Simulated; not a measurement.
Debugging a relaxation of cell and ions of SnCl, space group P6_3mc (Python API).

The script, `sncl.py`:
```python
"""Variable-cell relaxation of SnCl."""

import dft as az
from ase import Atoms
from ase.io import write
import numpy as np

def edges_and_angles(cell):
    cell = np.asarray(cell)
    a, b, c = np.linalg.norm(cell, axis=1)
    cosines = cell[1] @ cell[2] / (b * c), cell[0] @ cell[2] / (a * c), cell[0] @ cell[1] / (a * b)
    return (a, b, c, *np.degrees(np.arccos(cosines)))

vectors = np.array([
    [3.497546, 0.0, 0.0],
    [-1.748773, 3.028963, 0.0],
    [0.0, 0.0, 10.062209],
])
xtal = (
    az.Lattice.of(vectors)
    .atom("Sn", [1 / 3, 2 / 3, 0.32051])
    .atom("Sn", [2 / 3, 1 / 3, 0.82051])
    .atom("Cl", [1 / 3, 2 / 3, 0.054491])
    .atom("Cl", [2 / 3, 1 / 3, 0.554491])
)

# every cell quantity that the symmetry leaves free
base = (
    xtal.calculation()
    .functional(az.Functional.PBE)
    .pseudopotentials("paw")
    .basis(35 * az.Ry)
    .kpoints(density=3.8)
    .occupations("Fermi-Dirac")
    .relax(force_tolerance=1e-09, max_steps=30, cell=True, stress_tolerance=0.1)
    .stress()
)
steps = []


def collect(event):
    if event["event"] == "relax_step":
        steps.append(event["data"])


result = base.session().plan().execute(on_event=collect)
data = result.report
for s in steps:
    flag = "" if s["accepted"] else "  (rejected)"
    print("step %2d  E = %.5f eV  largest force component = %.4f eV/A%s" % (s["step"], s["lagrangian_ev"], s["allowed_force_max_ev_ang"], flag))

first, last = steps[0], steps[-1]
symbols = [site.symbol for site in result.lattice.sites]
print(f"energy gained {first['lagrangian_ev'] - last['lagrangian_ev']:.4f} eV in {len(steps) - 1} steps")
for label, vectors in (("before", first["cell_ang"]), ("after", result.lattice.cell_ang)):
    print(label, "a b c (A) {:.4f} {:.4f} {:.4f}  angles {:.2f} {:.2f} {:.2f}".format(*edges_and_angles(vectors)), f" V = {abs(np.linalg.det(vectors)):.3f} A^3")
print("final stress xx yy zz (GPa, compression positive):", np.round(np.diag(data["stress_gpa"]), 3) + 0.0)

print("atom   start x y z (A)              end x y z (A)")
for symbol, a, b in zip(symbols, first["positions_ang"], last["positions_ang"]):
    print(f"{symbol:3s}", " ".join(f"{v:8.4f}" for v in a), "  ", " ".join(f"{v:8.4f}" for v in b))

relaxed = Atoms(symbols, positions=[site.position_ang for site in result.lattice.sites], cell=result.lattice.cell_ang, pbc=True)
write("relaxed.cif", relaxed, format="cif")

n_atoms = len(data["lattice"]["sites"])
print("F =", round(data["free_energy_ev"], 4), "eV for", n_atoms, "atoms")
print("E(sigma -> 0) =", round(data["energy_sigma0_ev"], 4), "eV, TS =", round(data["entropy_ts_ev"], 5), "eV")
print("closed by", data["closed_by"], "after", data["n_iterations"], "iterations")

# principal values and the von Mises stress of the deviator
principal = np.linalg.eigvalsh(np.array(data["stress_gpa"]))
mises = np.sqrt(0.5 * sum((principal[i] - principal[i - 1]) ** 2 for i in range(3)))
print("principal stresses (GPa, compression positive):", np.round(principal, 3))
print(f"mean {principal.mean():.3f} GPa, von Mises {mises:.3f} GPa, PV = {principal.mean() * data['setup']['cell_volume_ang3'] / 160.21766:.4f} eV")
```

```console
$ python sncl.py
Traceback (most recent call last):
  File "sncl.py", line 46, in <module>
    result = base.session().plan().execute(on_event=collect)
dft.NonConvergedError: variable-cell relaxation did not converge after 30 steps: max|allowed force component| = 4.28e-7 eV/Å (threshold 1.0e-9), largest principal stress residual = 6.60e-7 GPa on the free part of the cell (threshold 1.0e-1). Raise `relax.max_steps` over both its present limit and 30, loosen the thresholds, or start from a cell closer to the target (`relax.cell.p_target` or `relax.cell.sigma_target`). Where this run's directory can be resumed (`checkpoint.write`), a resume goes on for up to `relax.max_steps` more
The last result that the run could keep is in <dir> where next_state_free_energy_ev on a file's second line is a number, the run has left its state, where lower_state_in_no_save there is true it has gone on to a lower one that no save has, where lower_state_not_kept there is true it has shown a lower one that it does not keep, where withdrawn there is true it has taken that telling back, where relaxation_convergence_pending there is true the relaxation had not been seen to end on it, where checkpoint_pending there is true a resume need not go on from it, and where ended_on there is non_converged, with further_exchange_loops ahead (goes_on_to, as later_telling there has it, where it stands), the run gives no result, that one neither; one whose goes_on_to is unconverged_end is of a structure not shown to be relaxed.
```

What is wrong, and how is it mended?

The fault: force tolerance out of reach. The change:

```diff
--- before
+++ after
@@ -34,3 +34,3 @@
     .occupations("Fermi-Dirac")
-    .relax(force_tolerance=1e-09, max_steps=30, cell=True, stress_tolerance=0.1)
+    .relax(force_tolerance=0.03, max_steps=30, cell=True, stress_tolerance=0.1)
     .stress()
```

After the fix:

Running `python sncl.py` prints:
```text
step  1  E = -14209.50765 eV  largest force component = 0.0933 eV/A
step  2  E = -14209.51043 eV  largest force component = 0.0876 eV/A
step  3  E = -14209.52079 eV  largest force component = 0.0411 eV/A
step  4  E = -14209.52768 eV  largest force component = 0.0274 eV/A
step  5  E = -14209.52816 eV  largest force component = 0.0375 eV/A
step  6  E = -14209.52862 eV  largest force component = 0.0059 eV/A
step  7  E = -14209.52870 eV  largest force component = 0.0003 eV/A
step  8  E = -14209.52884 eV  largest force component = 0.0001 eV/A
energy gained 0.0212 eV in 7 steps
before a b c (A) 3.4975 3.4975 10.0622  angles 90.00 90.00 120.00  V = 106.598 A^3
after a b c (A) 3.5039 3.5039 10.2477  angles 90.00 90.00 120.00  V = 108.961 A^3
final stress xx yy zz (GPa, compression positive): [ 0.006  0.006 -0.006]
atom   start x y z (A)              end x y z (A)
Sn    0.0000   2.0193   3.2250      0.0000   2.0230   3.1828
Sn    1.7488   1.0097   8.2561      1.7520   1.0115   8.3066
Cl    0.0000   2.0193   0.5483      0.0000   2.0230   0.6601
Cl    1.7488   1.0097   5.5794      1.7520   1.0115   5.7840
F = -14209.5288 eV for 4 atoms
E(sigma -> 0) = -14209.5152 eV, TS = 0.02727 eV
closed by deck_thresholds after 8 iterations
principal stresses (GPa, compression positive): [-0.006  0.006  0.006]
mean 0.002 GPa, von Mises 0.011 GPa, PV = 0.0013 eV
```

File `relaxed.cif` afterwards:
```cif
data_image0
_chemical_formula_structural       Sn2Cl2
_chemical_formula_sum              "Sn2 Cl2"
_cell_length_a       3.5039363394019127
_cell_length_b       3.5039363394019123
_cell_length_c       10.247721436583316
_cell_angle_alpha    90.0
_cell_angle_beta     90.0
_cell_angle_gamma    120.00000000000001

_space_group_name_H-M_alt    "P 1"
_space_group_IT_number       1

loop_
  _space_group_symop_operation_xyz
  'x, y, z'

loop_
  _atom_site_type_symbol
  _atom_site_label
  _atom_site_symmetry_multiplicity
  _atom_site_fract_x
  _atom_site_fract_y
  _atom_site_fract_z
  _atom_site_occupancy
  Sn  Sn1       1.0  0.3333333333333333  0.6666666666666666  0.310583139480401  1.0000
  Sn  Sn2       1.0  0.6666666666666666  0.3333333333333333  0.8105831394804008  1.0000
  Cl  Cl1       1.0  0.3333333333333333  0.6666666666666666  0.06441786051959901  1.0000
  Cl  Cl2       1.0  0.6666666666666666  0.3333333333333333  0.5644178605195991  1.0000
```

Reading the output:
- Absolute energies stand on the zero of these potentials, so only differences at equal settings mean something. A total without «per atom» is that of the whole cell that was run.
- The mesh is modest for a metal, so energies can be off by several to tens of meV an atom and pressures by half a GPa or more; differences at equal mesh fare better.
- Energies along a relaxation are free energies. Rows at an unchanged volume are solved on a plane-wave basis chosen afresh for that cell, so the energy can jump there; the script counts such rows among its steps.
- This cell is a computed structure, which may not be the phase found in nature.
- It ran for 38 s on 1 thread of Arm Neoverse V2, with other jobs on the host, peak memory 0.48 GiB.
